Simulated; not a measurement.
**C4H12Ge: single points with varied inputs**

Aim: run C4H12Ge under a spread of inputs, and see what each costs and gives.

The runs use an electronic-structure code, Gaussian basis; the settings change from run to run.

1 further run of the same task is left out (it didn't finish). Runs told in other sessions of the task aren't counted.

## 1. The relaxed structure

The structure was relaxed beforehand with PBE0-D4 in a triple-zeta def2 set.

SMILES `C[C](C)(C)[GeH3]`, 17 atoms, charge 0, spin multiplicity 1.

Atoms are counted from 1 here; the program's logs count them from 0.

Bond lengths: C1–C2 1.525 Å, C1–H6 1.094 Å, C1–H7 1.097 Å, C1–H8 1.094 Å, C2–C3 1.525 Å, C2–C4 1.525 Å, C2–Ge5 1.979 Å, C3–H9 1.094 Å, C3–H10 1.094 Å, C3–H11 1.097 Å, C4–H12 1.094 Å, C4–H13 1.094 Å, C4–H14 1.097 Å, Ge5–H15 1.542 Å, Ge5–H16 1.542 Å, Ge5–H17 1.542 Å. Angles: C2–C1–H6 111.8°, C2–C1–H7 110.1°, C2–C1–H8 111.8°, H6–C1–H7 107.5°, H6–C1–H8 107.9°, H7–C1–H8 107.5°, C1–C2–C3 110.0°, C1–C2–C4 110.0°, C1–C2–Ge5 108.9°, C3–C2–C4 110.0°, C3–C2–Ge5 108.9°, C4–C2–Ge5 108.9°, C2–C3–H9 111.8°, C2–C3–H10 111.8°, C2–C3–H11 110.1°, H9–C3–H10 107.9°, H9–C3–H11 107.5°, H10–C3–H11 107.5° and more.

## 2. revPBE/def2-TZVPD

This run has D3(BJ) dispersion, high accuracy.

File in.yaml:

```yaml
crystal:
  periodic: [false, false, false]
  atoms:
    - {symbol: C, position_ang: [-0.740215, 0.398956, -1.329149]}
    - {symbol: C, position_ang: [0.063021, -0.042343, -0.110844]}
    - {symbol: C, position_ang: [1.455115, 0.577850, -0.151524]}
    - {symbol: C, position_ang: [0.170387, -1.562777, -0.079772]}
    - {symbol: Ge, position_ang: [-0.865251, 0.569671, 1.526586]}
    - {symbol: H, position_ang: [-0.837059, 1.487007, -1.380400]}
    - {symbol: H, position_ang: [-0.241391, 0.069129, -2.248830]}
    - {symbol: H, position_ang: [-1.746525, -0.029054, -1.329949]}
    - {symbol: H, position_ang: [2.058039, 0.281576, 0.711358]}
    - {symbol: H, position_ang: [1.413430, 1.670378, -0.173954]}
    - {symbol: H, position_ang: [1.987184, 0.250029, -1.053108]}
    - {symbol: H, position_ang: [-0.813199, -2.039724, -0.049079]}
    - {symbol: H, position_ang: [0.741399, -1.912810, 0.784678]}
    - {symbol: H, position_ang: [0.682881, -1.922581, -0.980501]}
    - {symbol: H, position_ang: [-0.989676, 2.106343, 1.526819]}
    - {symbol: H, position_ang: [-2.279431, -0.040123, 1.597982]}
    - {symbol: H, position_ang: [-0.077709, 0.137976, 2.779688]}
basis:
  gaussian: {orbitals: def2-TZVPD}
hamiltonian: {xc: {name: revPBE}, dispersion: d3bj}
accuracy: high
```

Command:

```
$ dft run in.yaml --threads 4 --pin off --events-out ev --progress --plain --max-ram 11315MiB
```

Output:

```text
Functional definition: revPBE
  name "revPBE"
  cite "Zhang & Yang, Phys. Rev. Lett. 80, 890 (1998) doi:10.1103/PhysRevLett.80.890"
  cite "Perdew, Burke & Ernzerhof, Phys. Rev. Lett. 77, 3865 (1996) doi:10.1103/PhysRevLett.77.3865"
  parameter kappa = 1.245
  parameter beta = 0.06672455060314922
  exchange = pbe_x(kappa = kappa, mu = beta*pi^2/3)
  correlation = pbe_c(beta = beta)
5186 factors; integrals over basis functions are off by at most 4.7e-9 eV
mean field evaluation 1: about -60838.6866 eV, gradient 9.1e1 eV
mean field evaluation 2: about -60766.1066 eV, gradient 1.9e2 eV
mean field evaluation 4: about -60857.0109 eV, gradient 1.9e1 eV
mean field evaluation 8: about -60857.8160 eV, gradient 6.9e-1 eV
mean field evaluation 16: about -60857.8171 eV, gradient 5.9e-5 eV
mean field -60857.81707033 eV, -2236.4835264245 hartree, gradient 4.5e-8 eV, S^2 0.000000; 0 other end points of the search recorded, 0 dependent functions left out
reference -60857.81707722 eV, -2236.4835266780 hartree; 34, 34 occupied and 276, 276 virtual orbitals, 5186 factors
Total energy: -60858.82002543 eV, -2236.5203843445 hartree
```

Wall time 33 s (4 threads of Arm Neoverse V2, shared host); peak memory 3.1 GiB.

## 3. B2PLYP/aug-cc-pVDZ

This run has unrestricted orbitals, atoms shaken by 0.15 Å.

File in.yaml:

```yaml
crystal:
  periodic: [false, false, false]
  atoms:
    - {symbol: C, position_ang: [-0.630086, 0.251711, -1.178497]}
    - {symbol: C, position_ang: [0.081665, -0.088434, -0.199097]}
    - {symbol: C, position_ang: [1.662052, 0.720756, 0.031519]}
    - {symbol: C, position_ang: [0.356347, -1.429353, 0.192269]}
    - {symbol: Ge, position_ang: [-0.804868, 0.447045, 1.571768]}
    - {symbol: H, position_ang: [-0.664387, 1.454890, -1.380569]}
    - {symbol: H, position_ang: [0.077775, 0.268202, -2.125922]}
    - {symbol: H, position_ang: [-1.837327, -0.012064, -1.389366]}
    - {symbol: H, position_ang: [1.917624, 0.301592, 0.840539]}
    - {symbol: H, position_ang: [1.463863, 1.619871, -0.173432]}
    - {symbol: H, position_ang: [1.748779, 0.052318, -1.237368]}
    - {symbol: H, position_ang: [-0.836870, -2.182193, -0.154147]}
    - {symbol: H, position_ang: [0.837797, -1.722674, 0.874794]}
    - {symbol: H, position_ang: [0.719758, -1.986422, -1.094541]}
    - {symbol: H, position_ang: [-1.137794, 2.287091, 1.414536]}
    - {symbol: H, position_ang: [-2.493094, 0.031824, 1.598056]}
    - {symbol: H, position_ang: [0.024224, 0.040847, 2.789480]}
basis:
  gaussian: {orbitals: aug-cc-pVDZ}
magnetization: {spin_polarized: true, initial_magnetization: 0}
hamiltonian: {xc: {name: B2PLYP}}
output: {forces: true}
```

The command is unchanged.

Output, shortened:

```text
Functional definition: B2PLYP
  name "B2PLYP"
  cite "Grimme, J. Chem. Phys. 124, 034108 (2006) doi:10.1063/1.2148954"
  cite "Becke, Phys. Rev. A 38, 3098 (1988) doi:10.1103/PhysRevA.38.3098"
  cite "Lee, Yang & Parr, Phys. Rev. B 37, 785 (1988) doi:10.1103/PhysRevB.37.785"
[...]
2366 factors; integrals over basis functions are off by at most 6.3e-4 eV
[...]
mean field -60826.77492345 eV, -2235.3427485678 hartree, gradient 3.0e-6 eV, S^2 0.000000; 0 other end points of the search recorded, 0 dependent functions left out
13 core orbitals not correlated: weight in the atoms' cores, before any rotation towards them, 1.000 or more for the frozen orbitals, at most 0.000 for the correlated occupied ones
reference -60826.77520586 eV, -2235.3427589462 hartree; 21, 21 occupied and 202, 202 virtual orbitals, 2366 factors
second order -27.08884892 eV of doubles, -0.00000000 eV of singles
[...]
Atom 7 at    -1.837327    -0.012064    -1.389366 Å, force     3.493318    -0.078909     0.579470 eV/Å
Atom 8 at     1.917624     0.301592     0.840539 Å, force     3.290933    -2.970630     6.233193 eV/Å
Atom 9 at     1.463863     1.619871    -0.173432 Å, force    -0.935392     7.881992    -1.066233 eV/Å
Atom 10 at     1.748779     0.052318    -1.237368 Å, force     1.605760     2.086218     3.754195 eV/Å
Atom 11 at    -0.836870    -2.182193    -0.154147 Å, force     3.178156     2.002690     2.047294 eV/Å
Atom 12 at     0.837797    -1.722674     0.874794 Å, force     7.296602    -4.514873    10.364578 eV/Å
Atom 13 at     0.719758    -1.986422    -1.094541 Å, force     0.220789     1.088813     3.453485 eV/Å
Atom 14 at    -1.137794     2.287091     1.414536 Å, force     0.784874    -2.447219     0.457517 eV/Å
Atom 15 at    -2.493094     0.031824     1.598056 Å, force     2.152166     0.069586     0.154577 eV/Å
Atom 16 at     0.024224     0.040847     2.789480 Å, force    -0.026478    -0.036261     0.271373 eV/Å
Dipole moment:     0.131861    -0.071219    -0.017118 e Å
```

Wall time 66 s (4 threads of Arm Neoverse V2, shared host); peak memory 1.6 GiB.

Largest force 20.394 eV/Å, dipole 0.72 D, ⟨S²⟩ 0.000.

## 4. B2GP-PLYP/x2c-TZVPPall

File in.yaml:

```yaml
crystal:
  periodic: [false, false, false]
  atoms:
    - {symbol: C, position_ang: [-0.740215, 0.398956, -1.329149]}
    - {symbol: C, position_ang: [0.063021, -0.042343, -0.110844]}
    - {symbol: C, position_ang: [1.455115, 0.577850, -0.151524]}
    - {symbol: C, position_ang: [0.170387, -1.562777, -0.079772]}
    - {symbol: Ge, position_ang: [-0.865251, 0.569671, 1.526586]}
    - {symbol: H, position_ang: [-0.837059, 1.487007, -1.380400]}
    - {symbol: H, position_ang: [-0.241391, 0.069129, -2.248830]}
    - {symbol: H, position_ang: [-1.746525, -0.029054, -1.329949]}
    - {symbol: H, position_ang: [2.058039, 0.281576, 0.711358]}
    - {symbol: H, position_ang: [1.413430, 1.670378, -0.173954]}
    - {symbol: H, position_ang: [1.987184, 0.250029, -1.053108]}
    - {symbol: H, position_ang: [-0.813199, -2.039724, -0.049079]}
    - {symbol: H, position_ang: [0.741399, -1.912810, 0.784678]}
    - {symbol: H, position_ang: [0.682881, -1.922581, -0.980501]}
    - {symbol: H, position_ang: [-0.989676, 2.106343, 1.526819]}
    - {symbol: H, position_ang: [-2.279431, -0.040123, 1.597982]}
    - {symbol: H, position_ang: [-0.077709, 0.137976, 2.779688]}
basis:
  gaussian: {orbitals: x2c-TZVPPall}
hamiltonian: {xc: {name: B2GP-PLYP}}
output: {forces: true}
```

Same command.

Output, shortened:

```text
Functional definition: B2GP-PLYP
  name "B2GP-PLYP"
  cite "Karton, Tarnopolsky, Lamère, Schatz & Martin, J. Phys. Chem. A 112, 12868 (2008) doi:10.1021/jp801805p"
  cite "Becke, Phys. Rev. A 38, 3098 (1988) doi:10.1103/PhysRevA.38.3098"
  cite "Lee, Yang & Parr, Phys. Rev. B 37, 785 (1988) doi:10.1103/PhysRevB.37.785"
[...]
1980 factors; integrals over basis functions are off by at most 1.2e-3 eV
[...]
mean field -61427.80303791 eV, -2257.4301243830 hartree, gradient 4.7e-6 eV, S^2 0.000000; 0 other end points of the search recorded, 0 dependent functions left out
13 core orbitals not correlated: weight in the atoms' cores, before any rotation towards them, 1.000 or more for the frozen orbitals, at most 0.000 for the correlated occupied ones
reference -61427.80319179 eV, -2257.4301300377 hartree; 21, 21 occupied and 306, 306 virtual orbitals, 1980 factors
[...]
Atom 7 at    -1.746525    -0.029054    -1.329949 Å, force     0.139445     0.057841     0.006147 eV/Å
Atom 8 at     2.058039     0.281576     0.711358 Å, force    -0.088452     0.039031    -0.116158 eV/Å
Atom 9 at     1.413430     1.670378    -0.173954 Å, force    -0.000108    -0.151095     0.005058 eV/Å
Atom 10 at     1.987184     0.250029    -1.053108 Å, force    -0.075346     0.044239     0.123902 eV/Å
Atom 11 at    -0.813199    -2.039724    -0.049079 Å, force     0.133293     0.071277    -0.002651 eV/Å
Atom 12 at     0.741399    -1.912810     0.784678 Å, force    -0.079548     0.053780    -0.116573 eV/Å
Atom 13 at     0.682881    -1.922581    -0.980501 Å, force    -0.070773     0.051864     0.123744 eV/Å
Atom 14 at    -0.989676     2.106343     1.526819 Å, force     0.021216    -0.253021    -0.001481 eV/Å
Atom 15 at    -2.279431    -0.040123     1.597982 Å, force     0.233217     0.099641    -0.013205 eV/Å
Atom 16 at    -0.077709     0.137976     2.779688 Å, force    -0.128513     0.070435    -0.207417 eV/Å
Dipole moment:     0.082525    -0.054408    -0.145547 e Å
```

It took 42 s on 4 threads of Arm Neoverse V2, shared host; peak memory 1.4 GiB.

Largest force 0.254 eV/Å, dipole 0.85 D.

## 5. B97M-V/cc-pVTZ

This run has the search for lower states set to light.

in.yaml: that of step 4 with these lines changed.

```diff
@@ -21,4 +21,5 @@
 basis:
-  gaussian: {orbitals: x2c-TZVPPall}
-hamiltonian: {xc: {name: B2GP-PLYP}}
+  gaussian: {orbitals: cc-pVTZ}
+hamiltonian: {xc: {name: B97M-V}}
+scf: {lower_state_search: light}
 output: {forces: true}
```

Launched as before.

Output, shortened:

```text
Functional definition: B97M-V
  name "B97M-V"
  cite "Mardirossian & Head-Gordon, J. Chem. Phys. 142, 074111 (2015) doi:10.1063/1.4907719"
  cite "Becke, J. Chem. Phys. 107, 8554 (1997) doi:10.1063/1.475007"
  cite "Vydrov & Van Voorhis, J. Chem. Phys. 133, 244103 (2010) doi:10.1063/1.3521275"
  # Of w^i u^j: cxij and so on, Table III.
[...]
  gx(w, u) = cx00 + cx01*u + cx02*u^2 + (cx10 + cx11*u)*w
  gss(w, u) = css00 + css02*u^2 + css10*w + (css32*w^3 + css42*w^4)*u^2
  gos(w, u) = cos00 + cos01*u + cos03*u^3 + cos10*w + cos32*w^3*u^2
[...]
      + integral(e_c_pw_mod_opposite_spin*gos(b97_w_opposite, b97_u_opposite)) + vv10(b, c)
1733 factors; their error is unknown
[...]
mean field -60854.48061441 eV, -2236.3609139310 hartree, gradient 6.9e-5 eV, S^2 0.000000; 0 other end points of the search recorded, 0 dependent functions left out
[...]
Atom 7 at    -1.746525    -0.029054    -1.329949 Å, force     0.185895     0.079034    -0.005820 eV/Å
Atom 8 at     2.058039     0.281576     0.711358 Å, force    -0.106506     0.054886    -0.162855 eV/Å
Atom 9 at     1.413430     1.670378    -0.173954 Å, force     0.012580    -0.201849     0.001071 eV/Å
Atom 10 at     1.987184     0.250029    -1.053108 Å, force    -0.084404     0.056621     0.149476 eV/Å
Atom 11 at    -0.813199    -2.039724    -0.049079 Å, force     0.183892     0.083695    -0.008787 eV/Å
Atom 12 at     0.741399    -1.912810     0.784678 Å, force    -0.103443     0.059968    -0.162934 eV/Å
Atom 13 at     0.682881    -1.922581    -0.980501 Å, force    -0.085185     0.055301     0.149626 eV/Å
Atom 14 at    -0.989676     2.106343     1.526819 Å, force     0.005730    -0.048302    -0.003647 eV/Å
Atom 15 at    -2.279431    -0.040123     1.597982 Å, force     0.045266     0.017333    -0.005853 eV/Å
Atom 16 at    -0.077709     0.137976     2.779688 Å, force    -0.021685     0.011711    -0.042396 eV/Å
Dipole moment:     0.088502    -0.058346    -0.156021 e Å
```

Wall time 23 s (4 threads of Arm Neoverse V2, shared host); peak memory 0.7 GiB.

Largest force 0.202 eV/Å, dipole 0.91 D.

## 6. rPW86-PBE/cc-pVDZ

This run has a grid of angular degree 11, finite nuclei, D3(BJ) with three-body dispersion.

in.yaml: that of step 5 with these lines changed.

```diff
@@ -21,5 +21,4 @@
 basis:
-  gaussian: {orbitals: cc-pVTZ}
-hamiltonian: {xc: {name: B97M-V}}
-scf: {lower_state_search: light}
+  gaussian: {orbitals: cc-pVDZ, final_grid: {core_spheres: 5, valence_spheres: 4, degree: 11}, nuclear_model: gaussian}
+hamiltonian: {xc: {name: rPW86-PBE}, dispersion: d3bjatm}
 output: {forces: true}
```

Same command.

Output, shortened:

```text
Functional definition: rPW86-PBE
  name "rPW86-PBE"
  cite "Murray, Lee & Langreth, J. Chem. Theory Comput. 5, 2754 (2009) doi:10.1021/ct900365q"
  cite "Perdew, Burke & Ernzerhof, Phys. Rev. Lett. 77, 3865 (1996) doi:10.1103/PhysRevLett.77.3865"
  parent pbe
[...]
1791 factors; their error is unknown
[...]
mean field -60893.33477899 eV, -2237.7887781431 hartree, gradient 4.6e-5 eV, S^2 0.000000; 0 other end points of the search recorded, 0 dependent functions left out
[...]
reference -60893.33482703 eV, -2237.7887799087 hartree; 34, 34 occupied and 109, 109 virtual orbitals, 1791 factors
Total energy: -60893.74572468 eV, -2237.8038801187 hartree
Atom 0 at    -0.740215     0.398956    -1.329149 Å, force     0.204572    -0.106930     0.486903 eV/Å
Atom 1 at     0.063021    -0.042343    -0.110844 Å, force    -0.115027     0.066429    -0.082853 eV/Å
[...]
Atom 7 at    -1.746525    -0.029054    -1.329949 Å, force    -0.559691    -0.234813    -0.200716 eV/Å
Atom 8 at     2.058039     0.281576     0.711358 Å, force     0.240807    -0.056557     0.406879 eV/Å
Atom 9 at     1.413430     1.670378    -0.173954 Å, force    -0.037401     0.490027    -0.045677 eV/Å
Atom 10 at     1.987184     0.250029    -1.053108 Å, force     0.277578    -0.170266    -0.501081 eV/Å
Atom 11 at    -0.813199    -2.039724    -0.049079 Å, force    -0.450964    -0.199234    -0.022546 eV/Å
Atom 12 at     0.741399    -1.912810     0.784678 Å, force     0.175269    -0.166400     0.410796 eV/Å
Atom 13 at     0.682881    -1.922581    -0.980501 Å, force     0.266218    -0.189207    -0.500282 eV/Å
Atom 14 at    -0.989676     2.106343     1.526819 Å, force    -0.011465     0.268255     0.020174 eV/Å
Atom 15 at    -2.279431    -0.040123     1.597982 Å, force    -0.241175    -0.114490     0.032969 eV/Å
Atom 16 at    -0.077709     0.137976     2.779688 Å, force     0.181075    -0.102334     0.200744 eV/Å
Dipole moment:     0.082048    -0.054297    -0.150756 e Å
```

Run time: 1.5 s. Hardware: 4 threads of Arm Neoverse V2, shared host.

Largest force 0.639 eV/Å, dipole 0.86 D.

## 7. B3LYP/cc-pVDZ

This run has multiplicity 3, restricted open-shell orbitals, high accuracy.

in.yaml: that of step 6 with these lines changed.

```diff
@@ -21,4 +21,6 @@
 basis:
-  gaussian: {orbitals: cc-pVDZ, final_grid: {core_spheres: 5, valence_spheres: 4, degree: 11}, nuclear_model: gaussian}
-hamiltonian: {xc: {name: rPW86-PBE}, dispersion: d3bjatm}
+  gaussian: {orbitals: cc-pVDZ}
+magnetization: {spin_polarized: false, initial_magnetization: 2}
+hamiltonian: {xc: {name: B3LYP}}
+accuracy: high
 output: {forces: true}
```

Same command.

Output, shortened:

```text
Functional definition: B3LYP
  name "B3LYP"
  cite "Stephens, Devlin, Chabalowski & Frisch, J. Phys. Chem. 98, 11623 (1994) doi:10.1021/j100096a001"
  cite "Becke, Phys. Rev. A 38, 3098 (1988) doi:10.1103/PhysRevA.38.3098"
  cite "Lee, Yang & Parr, Phys. Rev. B 37, 785 (1988) doi:10.1103/PhysRevB.37.785"
  cite "Vosko, Wilk & Nusair, Can. J. Phys. 58, 1200 (1980) doi:10.1139/p80-159"
[...]
3578 factors; integrals over basis functions are off by at most 4.7e-9 eV
[...]
mean field -60855.66405028 eV, -2236.4044043971 hartree, gradient 7.3e-8 eV, S^2 2.000000; 6 other end points of the search recorded, 0 dependent functions left out
[...]
reference -60855.66410091 eV, -2236.4044062577 hartree; 35, 33 occupied and 108, 110 virtual orbitals, 3578 factors
Total energy: -60855.66410091 eV, -2236.4044062577 hartree
[...]
Atom 7 at    -1.746525    -0.029054    -1.329949 Å, force    -0.408018    -0.218786     0.042709 eV/Å
Atom 8 at     2.058039     0.281576     0.711358 Å, force     0.214509    -0.168078     0.377014 eV/Å
Atom 9 at     1.413430     1.670378    -0.173954 Å, force    -0.076128     0.457926    -0.022200 eV/Å
Atom 10 at     1.987184     0.250029    -1.053108 Å, force    -0.087510    -0.198390    -0.247426 eV/Å
Atom 11 at    -0.813199    -2.039724    -0.049079 Å, force    -0.440449    -0.148855    -0.001859 eV/Å
Atom 12 at     0.741399    -1.912810     0.784678 Å, force     0.260377    -0.091806     0.374337 eV/Å
Atom 13 at     0.682881    -1.922581    -0.980501 Å, force     0.126009     0.158118    -0.259563 eV/Å
Atom 14 at    -0.989676     2.106343     1.526819 Å, force     0.237278     0.000150    -0.442249 eV/Å
Atom 15 at    -2.279431    -0.040123     1.597982 Å, force     0.098470    -0.230895    -0.434415 eV/Å
Atom 16 at    -0.077709     0.137976     2.779688 Å, force     0.335117    -0.211427    -0.307046 eV/Å
Dipole moment:     0.395056    -0.260435    -0.696938 e Å
```

Run time: 30 s. Hardware: 4 threads of Arm Neoverse V2, shared host; peak memory 1.1 GiB.

Largest force 9.133 eV/Å, dipole 4.05 D.

## 8. wPBEh/aug-cc-pVDZ

This run has high accuracy.

in.yaml: that of step 7 with these lines changed.

```diff
@@ -21,5 +21,4 @@
 basis:
-  gaussian: {orbitals: cc-pVDZ}
-magnetization: {spin_polarized: false, initial_magnetization: 2}
-hamiltonian: {xc: {name: B3LYP}}
+  gaussian: {orbitals: aug-cc-pVDZ}
+hamiltonian: {xc: {name: wPBEh}}
 accuracy: high
```

Launched as before.

Output, shortened:

```text
Functional definition: wPBEh
  name "wPBEh"
  cite "Heyd, Scuseria & Ernzerhof, J. Chem. Phys. 118, 8207 (2003) doi:10.1063/1.1564060"
  cite "Krukau, Vydrov, Izmaylov & Scuseria, J. Chem. Phys. 125, 224106 (2006) doi:10.1063/1.2404663"
  cite "Heyd & Scuseria, J. Chem. Phys. 120, 7274 (2004) doi:10.1063/1.1668634"
  cite "Ernzerhof & Perdew, J. Chem. Phys. 109, 3313 (1998) doi:10.1063/1.476928"
  cite "Perdew, Burke & Ernzerhof, Phys. Rev. Lett. 77, 3865 (1996) doi:10.1103/PhysRevLett.77.3865"
  parent pbe
[...]
4643 factors; integrals over basis functions are off by at most 4.4e-9 eV
198 factors; integrals over basis functions are off by at most 1.8e-9 eV
[...]
mean field -60849.30868386 eV, -2236.1708489890 hartree, gradient 2.1e-8 eV, S^2 0.000000; 0 other end points of the search recorded, 0 dependent functions left out
[...]
Atom 7 at    -1.746525    -0.029054    -1.329949 Å, force    -0.185708    -0.076560    -0.006780 eV/Å
Atom 8 at     2.058039     0.281576     0.711358 Å, force     0.116366    -0.052014     0.155340 eV/Å
Atom 9 at     1.413430     1.670378    -0.173954 Å, force    -0.000922     0.200796    -0.005813 eV/Å
Atom 10 at     1.987184     0.250029    -1.053108 Å, force     0.101150    -0.055288    -0.160812 eV/Å
Atom 11 at    -0.813199    -2.039724    -0.049079 Å, force    -0.177675    -0.093644     0.003973 eV/Å
Atom 12 at     0.741399    -1.912810     0.784678 Å, force     0.105319    -0.070694     0.155979 eV/Å
Atom 13 at     0.682881    -1.922581    -0.980501 Å, force     0.091530    -0.071102    -0.160252 eV/Å
Atom 14 at    -0.989676     2.106343     1.526819 Å, force    -0.007179     0.062850     0.003814 eV/Å
Atom 15 at    -2.279431    -0.040123     1.597982 Å, force    -0.058644    -0.022961     0.006628 eV/Å
Atom 16 at    -0.077709     0.137976     2.779688 Å, force     0.029442    -0.015824     0.053765 eV/Å
Dipole moment:     0.081069    -0.053447    -0.142972 e Å
```

It took 34 s on 4 threads of Arm Neoverse V2, shared host; peak memory 2.1 GiB.

Largest force 0.201 eV/Å, dipole 0.83 D.

[end of part 1 of 2]
